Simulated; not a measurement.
# SrGaSnH: candidate structures

2 trial structures of SrGaSnH are relaxed, then compared.

Method: DFT PBE, scalar-relativistic, plane waves, PAW.

### 1 The structure to begin with

The structure is trigonal, space group P3m1 (No. 156). The conventional cell has a = 4.483 Å, b = 4.483 Å, c = 5.191 Å, α = 90.00°, β = 90.00°, γ = 120.00°. Around Sr (site symmetry 3m) lie 3 H at 2.61 Å. Around Ga (site symmetry 3m) lie 1 H at 1.74 Å. Around Sn (site symmetry 3m) lie 3 Ga at 2.70 Å. H (site symmetry 3m) is surrounded by 1 Ga at 1.74 Å and 3 Sr at 2.61 Å.

Coordinates:

```cif
data_structure
_symmetry_space_group_name_H-M 'P 1'
_symmetry_Int_Tables_number 1
_cell_length_a 4.4829
_cell_length_b 4.4829
_cell_length_c 5.1912
_cell_angle_alpha 90.000
_cell_angle_beta 90.000
_cell_angle_gamma 120.000
_cell_volume 90.35
loop_
_atom_site_label
_atom_site_type_symbol
_atom_site_fract_x
_atom_site_fract_y
_atom_site_fract_z
_atom_site_occupancy
Sr1 Sr 0.00000 0.00000 0.00000 1
Ga1 Ga 0.66667 0.33333 0.60060 1
Sn1 Sn 0.33333 0.66667 0.45210 1
H1 H 0.66667 0.33333 0.93660 1
```

This is candidate A: structure reported for this formula (P3m1, No. 156).

### 2 Quick check of gap, pressure and forces (candidate A)

Contents of input.yaml:

```yaml
crystal:
  lattice:
    - [4.4829020427, 0.0, 0.0]
    - [-2.2414510213, 3.8823070516, 0.0]
    - [0.0, 0.0, 5.1912]
  atoms:
    - { symbol: Sr, position: [0.0, 0.0, 0.0] }
    - { symbol: Ga, position: [0.6666666667, 0.3333333333, 0.6006] }
    - { symbol: Sn, position: [0.3333333333, 0.6666666667, 0.4521] }
    - { symbol: H, position: [0.6666666667, 0.3333333333, 0.9366] }
basis:
  ecutwfc: 420
kpoints:
  mp_grid: { grid: [6, 6, 4] }
hamiltonian:
  xc: pbe
scf:
  occupations: { method: gaussian, width: 0.1 }
  lower_state_search: "off"
output:
  forces: true
  stress: true
  eigenvalues: true
```

On the command line:

```
$ dft run input.yaml --threads 1 --pin off --max-ram 2560MiB --backend cpu --events-out ev --progress --plain --runs-dir out
```

What it wrote, shortened:

```text
[...]
SCF converged after 7 iterations
Free energy (F): -13369.125520 eV
[...]
E sigma→0 (E₀):  -13369.125510 eV
Entropy (-TS):   -0.000021 eV (-0.005 meV/atom)
Fermi energy:    8.643094 eV
[...]
--- Forces (eV/Å), atoms counted from 1 ---
  atom   1  Sr     0.00000000    -0.00000000    -0.01526013
  atom   2  Ga     0.00000000     0.00000000    -0.00318591
  atom   3  Sn    -0.00000000     0.00000000     0.00665387
  atom   4  H     -0.00000000     0.00000000     0.01177327
[...]
--- Stress (GPa, compression-positive) ---
        0.071515      -0.000000      -0.000000
       -0.000000       0.071515       0.000000
       -0.000000       0.000000      -0.234053
  P = ⅓ Tr σ = -0.0303 GPa (-0.303 kbar)
--- Band table (eV; the first three rows and the last of 24) ---
  k-point 0: bands = ["-27.4744", "-12.6294", "-12.6294", "-12.5562", "-12.5562", "-12.5437", "-9.5523", "-9.4286", "-9.4286", "-6.6111", "-6.5508", "-6.5508", "-6.5222", "-6.5222", "-1.3452", "3.5348", "6.4762", "7.8480", "7.8480", "9.1146", "11.3523", "11.3523", "11.7387"]
[...]
```

It took 6.7 s on 1 thread of Arm Neoverse V1, shared host; peak memory 0.33 GiB.

From the probe: pressure 0.0 GPa, largest force 0.02 eV/Å, gap on this mesh 0.40 eV. By this gap the next run takes a mesh of 12×12×8 and a smearing of 0.02 eV.

### 3 Full relaxation (candidate A)

Edit input.yaml of step 2 so:

```diff
@@ -13,3 +13,3 @@
 kpoints:
-  mp_grid: { grid: [6, 6, 4] }
+  mp_grid: { grid: [12, 12, 8] }
 hamiltonian:
@@ -17,4 +17,3 @@
 scf:
-  occupations: { method: gaussian, width: 0.1 }
-  lower_state_search: "off"
+  occupations: { method: gaussian, width: 0.02 }
 output:
@@ -23 +22,10 @@
   eigenvalues: true
+  write_density: true
+  write_potential: true
+  elf: true
+  volumetric_format: npy
+relax:
+  adjacent_minimum: "off"
+  f_tol: 0.01
+  max_steps: 80
+  cell: { stress_tol: 0.05 }
```

On the command line:

```
$ dft run input.yaml --threads 1 --pin off --max-ram 2560MiB --backend cpu --events-out ev --progress --plain --runs-dir out
```

What it wrote:

```text
Warning: RAYON_NUM_THREADS=1 ignored (pool sized by the plan → 1); use --threads N
Engine: dft, aarch64-unknown-linux-gnu
Pseudopotentials: kind: paw
Pseudopotential: Sr, paw, valence charge 10, recommended cutoff 420 eV (normal), Sr.paw
Pseudopotential: Ga, paw, valence charge 13, recommended cutoff 420 eV (normal), Ga.paw
Pseudopotential: Sn, paw, valence charge 14, recommended cutoff 420 eV (normal), Sn.paw
Pseudopotential: H, paw, valence charge 1, recommended cutoff 420 eV (normal), H.paw
Functional definition: PBE
  parameter kappa = 0.804
  parameter beta = 0.06672455060314922
  exchange = pbe_x(kappa = kappa, mu = beta*pi^2/3)
  correlation = pbe_c(beta = beta)
Crystal: 4 atoms, lattice volume = 90.348 Å³
Basis set: ecut = 420 eV, 1811 PW (Γ), exchange–correlation on 60×60×72 points (8 copies of the dense FFT grid, shifted against one another)
Bands: 23, of which v1, the nominal top of the filled ones, is band 19 counted from 1 (18 counted from 0)
Symmetry: 6 space group operations
Space group: P3m1 (ITA 156), of the structure as read, at distance tolerance 4.5e-5 Å
k-points: 131 of 1152 (time reversal used)
Non-local potential: Sr, projectors of the file, l = 0: 3, l = 1: 2, l = 2: 2
Non-local potential: Ga, projectors of the file, l = 0: 2, l = 1: 2, l = 2: 3, l = 3: 1
Non-local potential: Sn, projectors of the file, l = 0: 2, l = 1: 2, l = 2: 2, l = 3: 2
Non-local potential: H, projectors of the file, l = 0: 2, l = 1: 1
PAW form: soft (Blöchl's): semilocal exchange-correlation on the pseudo side does not see the compensation charge
PAW one-centre angular grid: Sr, 110 points (default); XC on 64 Gauss nodes
PAW one-centre angular grid: Ga, 590 points (default); XC on 64 Gauss nodes
PAW one-centre angular grid: Sn, 590 points (default); XC on 64 Gauss nodes
PAW one-centre angular grid: H, 110 points (default); XC on 64 Gauss nodes
Initial density: superposition of atomic densities (neutral atoms: chi_scale 0, normalization atom), corrected by the library's trained network
Initial wavefunctions: pseudopotential atomic-orbital guess
Functional: x = pbe(κ = 0.804, μ = 0.2195149727645171), c = pbe(β = 0.06672455060314922)
SCF iter   1: F=—  HF=-13369.142666 eV  |F-HF|=—  |Δ(HF+E_count)|=         —  Δρ=2.15e-3  dr2=5.27e-3  ethr=1.77e-3  ⟨swp⟩=8.3  Hψ=17451  notcnv=0
preconditioner: auto → Resta (q_TF=auto, 2.362 Å⁻¹)  ε∞=3.0  [insulator: Δε(μ)=0.396 eV  Ē_g=16.602 eV  σ=0.020 eV  W_gap=1.00  n_scr=20 (ndim 8)  ℏωp=23.4 eV  f_vac=0.000  D(μ)=0.00/eV (n_scr^D=0)  ε∞_Penn≈3.0]
SCF iter   2: F=—  HF=-13369.142402 eV  |F-HF|=—  |Δ(HF+E_count)|=   2.64e-4  Δρ=1.35e-3  dr2=2.06e-3  ethr=1.39e-5  ⟨swp⟩=2.2  Hψ=6686  notcnv=0
SCF iter   3: F=—  HF=-13369.142523 eV  |F-HF|=—  |Δ(HF+E_count)|=   1.20e-4  Δρ=6.05e-4  dr2=3.56e-4  ethr=5.42e-6  ⟨swp⟩=2.0  Hψ=5164  notcnv=0
SCF iter   4: F=—  HF=-13369.142355 eV  |F-HF|=—  |Δ(HF+E_count)|=   1.68e-4  Δρ=1.99e-4  dr2=4.95e-5  ethr=9.37e-7  ⟨swp⟩=2.0  Hψ=4240  notcnv=0
SCF iter   5: F=—  HF=-13369.142347 eV  |F-HF|=—  |Δ(HF+E_count)|=   7.48e-6  Δρ=1.05e-4  dr2=1.24e-5  ethr=1.30e-7  ⟨swp⟩=2.0  Hψ=5371  notcnv=0
SCF iter   6: F=—  HF=-13369.142347 eV  |F-HF|=—  |Δ(HF+E_count)|=   1.20e-7  Δρ=1.96e-5  dr2=4.34e-7  ethr=3.26e-8  ⟨swp⟩=2.0  Hψ=4347  notcnv=0
SCF iter   7: F=-13369.142347 eV  HF=-13369.142347 eV  |F-HF|=9.65e-9  |Δ(HF+E_count)|=   4.15e-7  Δρ=6.22e-6  dr2=4.12e-8  ethr=2.63e-10  ⟨swp⟩=12.3  Hψ=26441  notcnv=0
SCF 1 converged in 7 iterations: F = -13369.142347 eV  dr2 = 4.12e-8
relax step   1: F+E_penalty+E_count = -13369.14234740 eV  Δ(F+E_penalty+E_count) = +0.000e0 eV  max|allowed force component| = 1.793e-2 eV/Å  Δτ_max = 0.0000 Å  P = +0.020 GPa  Ω = 90.348 Å³  (7 SCF iters, dr2 threshold 1.00e-7 eV, accepted)
Crystal: 4 atoms, lattice volume = 90.467 Å³
Initial density: handed on by an earlier stage of this run
Initial wavefunctions: those handed on with the density
iter 1 solved again at ethr=1.80e-6 eV; its pass at ethr=3.10e-3 eV (dr2=6.85e-4 eV) is discarded
SCF iter   1: F=—  HF=-13369.141988 eV  |F-HF|=—  |Δ(HF+E_count)|=         —  Δρ=6.66e-4  dr2=8.39e-4  ethr=1.80e-6  ⟨swp⟩=3.0  Hψ=19546  notcnv=0
preconditioner: auto → Resta (q_TF=auto, 2.361 Å⁻¹)  ε∞=3.0  [insulator: Δε(μ)=0.391 eV  Ē_g=16.611 eV  σ=0.020 eV  W_gap=1.00  n_scr=20 (ndim 8)  ℏωp=23.4 eV  f_vac=0.000  D(μ)=0.00/eV (n_scr^D=0)  ε∞_Penn≈3.0]
SCF iter   2: F=—  HF=-13369.141783 eV  |F-HF|=—  |Δ(HF+E_count)|=   2.05e-4  Δρ=3.39e-4  dr2=1.53e-4  ethr=1.80e-6  ⟨swp⟩=2.0  Hψ=4524  notcnv=0
SCF iter   3: F=—  HF=-13369.141744 eV  |F-HF|=—  |Δ(HF+E_count)|=   3.91e-5  Δρ=7.25e-5  dr2=4.21e-6  ethr=4.04e-7  ⟨swp⟩=2.0  Hψ=4712  notcnv=0
SCF iter   4: F=—  HF=-13369.141754 eV  |F-HF|=—  |Δ(HF+E_count)|=   9.55e-6  Δρ=3.31e-5  dr2=7.61e-7  ethr=1.11e-8  ⟨swp⟩=2.0  Hψ=4303  notcnv=0
SCF iter   5: F=—  HF=-13369.141753 eV  |F-HF|=—  |Δ(HF+E_count)|=   5.93e-7  Δρ=9.47e-6  dr2=6.28e-8  ethr=2.00e-9  ⟨swp⟩=2.0  Hψ=4322  notcnv=0
SCF iter   6: F=-13369.141753 eV  HF=-13369.141753 eV  |F-HF|=2.48e-9  |Δ(HF+E_count)|=   3.74e-8  Δρ=2.85e-6  dr2=6.36e-9  ethr=5.29e-11  ⟨swp⟩=10.3  Hψ=23175  notcnv=0
SCF 2 converged in 6 iterations: F = -13369.141753 eV  dr2 = 6.36e-9
relax step   2: F+E_penalty+E_count = -13369.14175325 eV  Δ(F+E_penalty+E_count) = +5.942e-4 eV  max|allowed force component| = 6.306e-2 eV/Å  Δτ_max = 0.0156 Å  P = -0.038 GPa  Ω = 90.467 Å³  energy of the carried Pulay correction = -3.035e-5 eV  (6 SCF iters, dr2 threshold 2.01e-8 eV, rejected (line search))
Crystal: 4 atoms, lattice volume = 90.294 Å³
iter 1 solved again at ethr=1.26e-6 eV; its pass at ethr=3.10e-3 eV (dr2=4.78e-4 eV) is discarded
SCF iter   1: F=—  HF=-13369.142614 eV  |F-HF|=—  |Δ(HF+E_count)|=         —  Δρ=5.77e-4  dr2=5.81e-4  ethr=1.26e-6  ⟨swp⟩=3.6  Hψ=18958  notcnv=0
preconditioner: auto → Resta (q_TF=auto, 2.362 Å⁻¹)  ε∞=3.0  [insulator: Δε(μ)=0.394 eV  Ē_g=16.605 eV  σ=0.020 eV  W_gap=1.00  n_scr=20 (ndim 8)  ℏωp=23.4 eV  f_vac=0.000  D(μ)=0.00/eV (n_scr^D=0)  ε∞_Penn≈3.0]
SCF iter   2: F=—  HF=-13369.142471 eV  |F-HF|=—  |Δ(HF+E_count)|=   1.43e-4  Δρ=2.92e-4  dr2=1.09e-4  ethr=1.26e-6  ⟨swp⟩=2.0  Hψ=3746  notcnv=0
SCF iter   3: F=—  HF=-13369.142441 eV  |F-HF|=—  |Δ(HF+E_count)|=   2.93e-5  Δρ=6.88e-5  dr2=2.86e-6  ethr=2.88e-7  ⟨swp⟩=2.0  Hψ=4712  notcnv=0
SCF iter   4: F=—  HF=-13369.142451 eV  |F-HF|=—  |Δ(HF+E_count)|=   9.72e-6  Δρ=2.98e-5  dr2=6.66e-7  ethr=7.51e-9  ⟨swp⟩=2.0  Hψ=4304  notcnv=0
SCF iter   5: F=—  HF=-13369.142451 eV  |F-HF|=—  |Δ(HF+E_count)|=   3.14e-7  Δρ=7.38e-6  dr2=5.46e-8  ethr=1.75e-9  ⟨swp⟩=2.0  Hψ=4296  notcnv=0
SCF iter   6: F=—  HF=-13369.142451 eV  |F-HF|=—  |Δ(HF+E_count)|=   1.43e-8  Δρ=2.21e-6  dr2=4.51e-9  ethr=1.44e-10  ⟨swp⟩=2.7  Hψ=5034  notcnv=0
SCF iter   7: F=—  HF=-13369.142451 eV  |F-HF|=—  |Δ(HF+E_count)|=   2.12e-9  Δρ=4.76e-7  dr2=2.24e-10  ethr=1.19e-11  ⟨swp⟩=2.0  Hψ=5109  notcnv=0
SCF iter   8: F=-13369.142451 eV  HF=-13369.142451 eV  |F-HF|=7.28e-12  |Δ(HF+E_count)|=  1.02e-10  Δρ=1.22e-7  dr2=1.14e-11  ethr=1.00e-12  ⟨swp⟩=7.0  Hψ=16319  notcnv=0
SCF 3 converged in 8 iterations: F = -13369.142451 eV  dr2 = 1.14e-11
relax step   3: F+E_penalty+E_count = -13369.14245060 eV  Δ(F+E_penalty+E_count) = -1.032e-4 eV  max|allowed force component| = 1.733e-2 eV/Å  Δτ_max = 0.0066 Å  P = -0.006 GPa  Ω = 90.294 Å³  energy of the carried Pulay correction = +1.374e-5 eV  (8 SCF iters, accepted)
Crystal: 4 atoms, lattice volume = 90.303 Å³
iter 1 solved again at ethr=2.15e-8 eV; its pass at ethr=3.10e-3 eV (dr2=8.16e-6 eV) is discarded
SCF iter   1: F=—  HF=-13369.142471 eV  |F-HF|=—  |Δ(HF+E_count)|=         —  Δρ=1.03e-4  dr2=8.37e-6  ethr=2.15e-8  ⟨swp⟩=2.3  Hψ=15703  notcnv=0
preconditioner: auto → Resta (q_TF=auto, 2.362 Å⁻¹)  ε∞=3.0  [insulator: Δε(μ)=0.394 eV  Ē_g=16.610 eV  σ=0.020 eV  W_gap=1.00  n_scr=20 (ndim 8)  ℏωp=23.4 eV  f_vac=0.000  D(μ)=0.00/eV (n_scr^D=0)  ε∞_Penn≈3.0]
SCF iter   2: F=—  HF=-13369.142475 eV  |F-HF|=—  |Δ(HF+E_count)|=   4.29e-6  Δρ=5.58e-5  dr2=2.38e-6  ethr=2.15e-8  ⟨swp⟩=1.5  Hψ=3097  notcnv=0
SCF iter   3: F=—  HF=-13369.142474 eV  |F-HF|=—  |Δ(HF+E_count)|=   4.68e-7  Δρ=5.63e-6  dr2=2.42e-8  ethr=6.27e-9  ⟨swp⟩=2.0  Hψ=3547  notcnv=0
SCF iter   4: F=-13369.142474 eV  HF=-13369.142474 eV  |F-HF|=1.43e-8  |Δ(HF+E_count)|=   5.81e-9  Δρ=3.07e-6  dr2=7.65e-9  ethr=4.94e-11  ⟨swp⟩=10.2  Hψ=22861  notcnv=0
SCF 4 converged in 4 iterations: F = -13369.142474 eV  dr2 = 7.65e-9
relax step   4: F+E_penalty+E_count = -13369.14247441 eV  Δ(F+E_penalty+E_count) = -2.381e-5 eV  max|allowed force component| = 2.676e-3 eV/Å  Δτ_max = 0.0019 Å  P = +0.000 GPa  Ω = 90.303 Å³  energy of the carried Pulay correction = +1.130e-5 eV  (4 SCF iters, dr2 threshold 1.88e-8 eV, accepted)
Initial wavefunctions: pseudopotential atomic-orbital guess (no wavefunctions were taken with the density)
iter 1 solved again at ethr=7.56e-7 eV; its pass at ethr=3.10e-3 eV (dr2=2.87e-4 eV) is discarded
SCF iter   1: F=—  HF=-13369.142453 eV  |F-HF|=—  |Δ(HF+E_count)|=         —  Δρ=4.43e-6  dr2=1.27e-8  ethr=7.56e-7  ⟨swp⟩=3.4  Hψ=26003  notcnv=0
eigensolver tolerance schedule: the retry pair's looser diagonalisation over-reported the residual by 22599.66 of it (diagonalisation noise at an unbounded share of the residual, at the tolerance the schedule requests for it); recorded, not acted on — ethr = c·dr2/N_el stays at c = 1.0e-1
preconditioner: auto → Resta (q_TF=auto, 2.362 Å⁻¹)  ε∞=3.0  [insulator: Δε(μ)=0.394 eV  Ē_g=16.609 eV  σ=0.020 eV  W_gap=1.00  n_scr=20 (ndim 8)  ℏωp=23.4 eV  f_vac=0.000  D(μ)=0.00/eV (n_scr^D=0)  ε∞_Penn≈3.0]
SCF iter   2: F=—  HF=-13369.142461 eV  |F-HF|=—  |Δ(HF+E_count)|=   8.51e-6  Δρ=3.03e-6  dr2=4.87e-9  ethr=3.35e-11  ⟨swp⟩=4.3  Hψ=9102  notcnv=0
SCF iter   3: F=—  HF=-13369.142461 eV  |F-HF|=—  |Δ(HF+E_count)|=  9.02e-10  Δρ=1.66e-6  dr2=1.48e-9  ethr=1.28e-11  ⟨swp⟩=2.4  Hψ=4869  notcnv=0
SCF iter   4: F=—  HF=-13369.142461 eV  |F-HF|=—  |Δ(HF+E_count)|=  5.44e-10  Δρ=5.23e-7  dr2=2.07e-10  ethr=3.90e-12  ⟨swp⟩=2.0  Hψ=5265  notcnv=0
SCF iter   5: F=—  HF=-13369.142461 eV  |F-HF|=—  |Δ(HF+E_count)|=  9.28e-11  Δρ=3.81e-7  dr2=7.66e-11  ethr=1.00e-12  ⟨swp⟩=2.0  Hψ=5371  notcnv=0
SCF iter   6: F=-13369.142461 eV  HF=-13369.142461 eV  |F-HF|=3.64e-12  |Δ(HF+E_count)|=  4.00e-11  Δρ=1.66e-7  dr2=1.53e-11  ethr=1.00e-12  ⟨swp⟩=6.3  Hψ=14825  notcnv=0
SCF 5 converged in 6 iterations: F = -13369.142461 eV  dr2 = 1.53e-11
relax step   5: F+E_penalty+E_count = -13369.14246139 eV  Δ(F+E_penalty+E_count) = +1.302e-5 eV  max|allowed force component| = 2.710e-3 eV/Å  Δτ_max = 0.0000 Å  P = +0.000 GPa  Ω = 90.303 Å³  stress off target by 8.05e-3 GPa  SCF on the basis re-selected at this cell (its energy is not comparable with the rows above)  (6 SCF iters)
basis re-selected at this cell: Δ(F+E_penalty+E_count) = +1.302e-5 eV, ΔP = -0.000 GPa vs the last step (what re-selecting the basis moved, of the pressure what is left beyond the Pulay correction that the steps carried, after the strain that the cell walked since its last selection, with what the two solves' SCF thresholds leave and, on support functions, any second-order correction that the steps lacked; it is no measure of the basis error at this ecutwfc). This SCF's stress stands 8.05e-3 GPa from its target on what of the cell is left free (relax.cell.stress_tol is 5.00e-2 GPa) and its largest allowed force component is 2.71e-3 eV/Å (relax.f_tol is 1.00e-2 eV/Å): within both
SCF converged after 6 iterations
Free energy (F): -13369.142461 eV
Harris-Foulkes:  -13369.142461 eV  (|F-HF|=3.64e-12)
Internal energy: -13369.142461 eV  (E = F + TS)
E sigma→0 (E₀):  -13369.142461 eV
Fermi energy:    8.626173 eV
--- Per-component energies (eV) ---
  E_band       = -260.960061
  E_kinetic    = 561.226173
  E_local      = -3924.484461  (includes V_loc(G=0)·N_el)
  E_nonlocal   = 593.990602
  E_hartree    = 1822.130859
  E_xc         = -633.826165
  E_vxc        = -327.775469  (∫ρ·V_xc dr)
  E_paw        = -8820.507254  (= ΣΔE_a)
  E_vpaw       = -808.177383  (= ΣTr[D̂ρ^β])
  E_aug_tail   = -0.001290  (compensation charges beyond the density's cutoff)
  E_ewald      = -2967.670926
  E_smearing   = -0.000000  (= −TS)
  E_closure    = 0.000000  (closes the sum)
  Σ components = -13369.142461   (vs F -13369.142461, Δ=0.00e0)
--- Forces (eV/Å), atoms counted from 1 ---
  atom   1  Sr    -0.00000000     0.00000000    -0.00028423
  atom   2  Ga    -0.00000000     0.00000000     0.00271032
  atom   3  Sn     0.00000000    -0.00000000    -0.00173602
  atom   4  H      0.00000000    -0.00000000    -0.00069049
  max |Σ_I F_I| component: 4.17e-7 eV/Å
--- Stress (GPa, compression-positive) ---
        0.004337       0.000000      -0.000000
        0.000000       0.004337       0.000000
       -0.000000       0.000000      -0.008054
  P = ⅓ Tr σ = 0.0002 GPa (0.002 kbar)
--- Band table (eV; the first three rows and the last of 131) ---
  k-point 0: bands = ["-27.4650", "-12.6321", "-12.6321", "-12.5558", "-12.5558", "-12.5418", "-9.5415", "-9.4205", "-9.4205", "-6.6086", "-6.5514", "-6.5514", "-6.5223", "-6.5223", "-1.3421", "3.5526", "6.4904", "7.8399", "7.8399", "9.1026", "11.3461", "11.3461", "11.7393"]
  k-point 1: bands = ["-27.4650", "-12.6321", "-12.6321", "-12.5559", "-12.5559", "-12.5416", "-9.5461", "-9.4202", "-9.4202", "-6.6080", "-6.5515", "-6.5515", "-6.5223", "-6.5223", "-1.2796", "3.3013", "6.7157", "7.9025", "7.9025", "9.1773", "10.9567", "10.9567", "11.7859"]
  k-point 2: bands = ["-27.4648", "-12.6320", "-12.6320", "-12.5563", "-12.5563", "-12.5411", "-9.5573", "-9.4194", "-9.4194", "-6.6066", "-6.5519", "-6.5519", "-6.5223", "-6.5223", "-1.1140", "2.7731", "7.2043", "8.0765", "8.0765", "9.2703", "10.4264", "10.4264", "11.5056"]
  k-point 130: bands = ["-27.4584", "-12.6292", "-12.6290", "-12.5604", "-12.5568", "-12.5338", "-9.5355", "-9.5121", "-9.4966", "-6.5873", "-6.5640", "-6.5449", "-6.5236", "-6.5161", "1.2966", "1.3373", "4.2354", "5.4848", "6.8503", "9.9702", "11.9500", "11.9663", "12.6281"]
--- Relaxed structure (4 steps of the walk, 3 accepted, 1 SCFs on fresh bases) ---
  F+E_penalty+E_count = -13369.14246139 eV   max|allowed force component| = 2.710e-3 eV/Å   (the final SCF, on the basis selected at the relaxed cell)
  cell:  # Å, volume = 90.3035 Å³
    - [4.4855485545285205, -2.8884675660211374e-11, 8.942055121554509e-20]
    - [-2.2427742772392456, 3.884598998144709, -4.4710275607374e-19]
    - [1.035489870258981e-19, -5.380563198167799e-19, 5.182539221446622]
  atoms:
    - { symbol: Sr, position: [-3.241043710877898e-17, -1.8590513746029472e-17, -0.0006751252043809938] }
    - { symbol: Ga, position: [0.6666666666666666, 0.33333333333333326, 0.600260241912181] }
    - { symbol: Sn, position: [0.3333333333333333, 0.6666666666666666, 0.45220669303360095] }
    - { symbol: H, position: [0.6666666666666666, 0.33333333333333326, 0.9375081902585989] }
```

It took 3.6 min on 1 thread of Arm Neoverse V1, shared host; peak memory 0.52 GiB.

Step by step:

```
step  E - E(step 1) (eV/cell)  largest force component (eV/Å)  pressure (GPa)  volume (Å³)
   1                   0.0000                          0.0179            0.02        90.35
   2                   0.0006                          0.0631           -0.04        90.47
   3                  -0.0001                          0.0173           -0.01        90.29
   4                  -0.0001                          0.0027            0.00        90.30
   5                  -0.0001                          0.0027            0.00        90.30
```

Step 1 is the start. Step 5 repeats the geometry before it on a plane-wave basis chosen anew for that cell, so its energy need not be comparable with the rows above. Step 2 was tried and not accepted.

|  | before | after | change |
| --- | --- | --- | --- |
| a (Å) | 4.483 | 4.486 | +0.1 % |
| b (Å) | 4.483 | 4.486 | +0.1 % |
| c (Å) | 5.191 | 5.183 | -0.2 % |
| volume (Å³/atom) | 22.59 | 22.58 | 0.0 % |
| shortest distance (Å) | 1.744 | 1.748 | +0.2 % |
| space group (0.01 Å) | P3m1 | P3m1 | same |

The run keeps the 6 symmetry operations of the start, so it could not have lowered the symmetry.

Density in a lattice plane of the grid's cell (edges 4.49 and 5.18 Å, at 0.333 of the third edge), which holds Ga and H.

Values in e/Å³, 12 rows by 10 columns:
```
 0.07  0.09  0.10  0.07  0.08  0.23  0.88  1.31  0.35  0.11
 0.07  0.07  0.07  0.06  0.09  0.21  0.49  0.59  0.29  0.12
 0.09  0.07  0.07  0.08  0.13  0.29  0.68  0.83  0.39  0.16
 0.13  0.11  0.11  0.13  0.21  0.67  6.89 12.28  1.35  0.27
 0.17  0.15  0.15  0.18  0.27  0.98 17.20 32.55  2.43  0.34
 0.19  0.19  0.19  0.19  0.23  0.49  1.99  2.98  0.73  0.27
 0.16  0.19  0.20  0.17  0.16  0.21  0.33  0.37  0.24  0.17
 0.12  0.15  0.15  0.13  0.10  0.09  0.10  0.11  0.09  0.10
 0.08  0.11  0.11  0.09  0.06  0.05  0.05  0.05  0.05  0.06
 0.06  0.09  0.09  0.07  0.05  0.05  0.05  0.05  0.05  0.05
 0.07  0.11  0.11  0.07  0.05  0.08  0.14  0.16  0.10  0.06
 0.07  0.13  0.14  0.08  0.07  0.16  0.50  0.65  0.24  0.09
```
Columns run along the first of these edges and rows up along the second, over one cell in 10 and 12 even steps from the bottom left corner. Atoms in the plane (fractional): Ga at (0.67, 0.60), H at (0.67, 0.94).

ELF in the same plane.

Ten even steps from ' ' (0.02) to '@' (1.00):
```
    ......        ==%%@@@@@@@@@@@@##::  
                ..==##@@@@@@@@@@@@**--  
                ..--**%%@@@@@@%%##++::..
..            ..::----====++======--::..
::::......::::::--::::::::::::::::::--::
==----------====--::::....    ..::::--==
++============++==--::..        ..::--==
++++========++++==--::..  ....  ..::--++
++====----====++==--::..        ..::--++
++==--------==++++--::::........::--==++
====--------====++==--::::::::::::--==++
====------==========----::::::::----====
================------::::::::::::------
--============----::..............::::--
::------------::::....            ....::
..................                    ..
                      ....::::....      
                    ::==**####**--..    
    ......        ..++%%@@@@@@@@##==..  
    ......        --##@@@@@@@@@@@@**::  
```
Columns run along the first of these edges and rows up along the second, over one cell in 20 and 20 even steps from the bottom left corner. Atoms in the plane (fractional): Ga at (0.67, 0.60), H at (0.67, 0.94).

Both are smooth fields of the valence electrons: close to the nuclei they are not physical.

Outside the cores ELF peaks at 1.00 at H; 0.79 beside Sn, off the lines to its neighbours, 1.6 Å from Sn; 0.63 on the Ga–Sn line, 1.3 Å from Ga.

(Continued in part 2 of 4.)
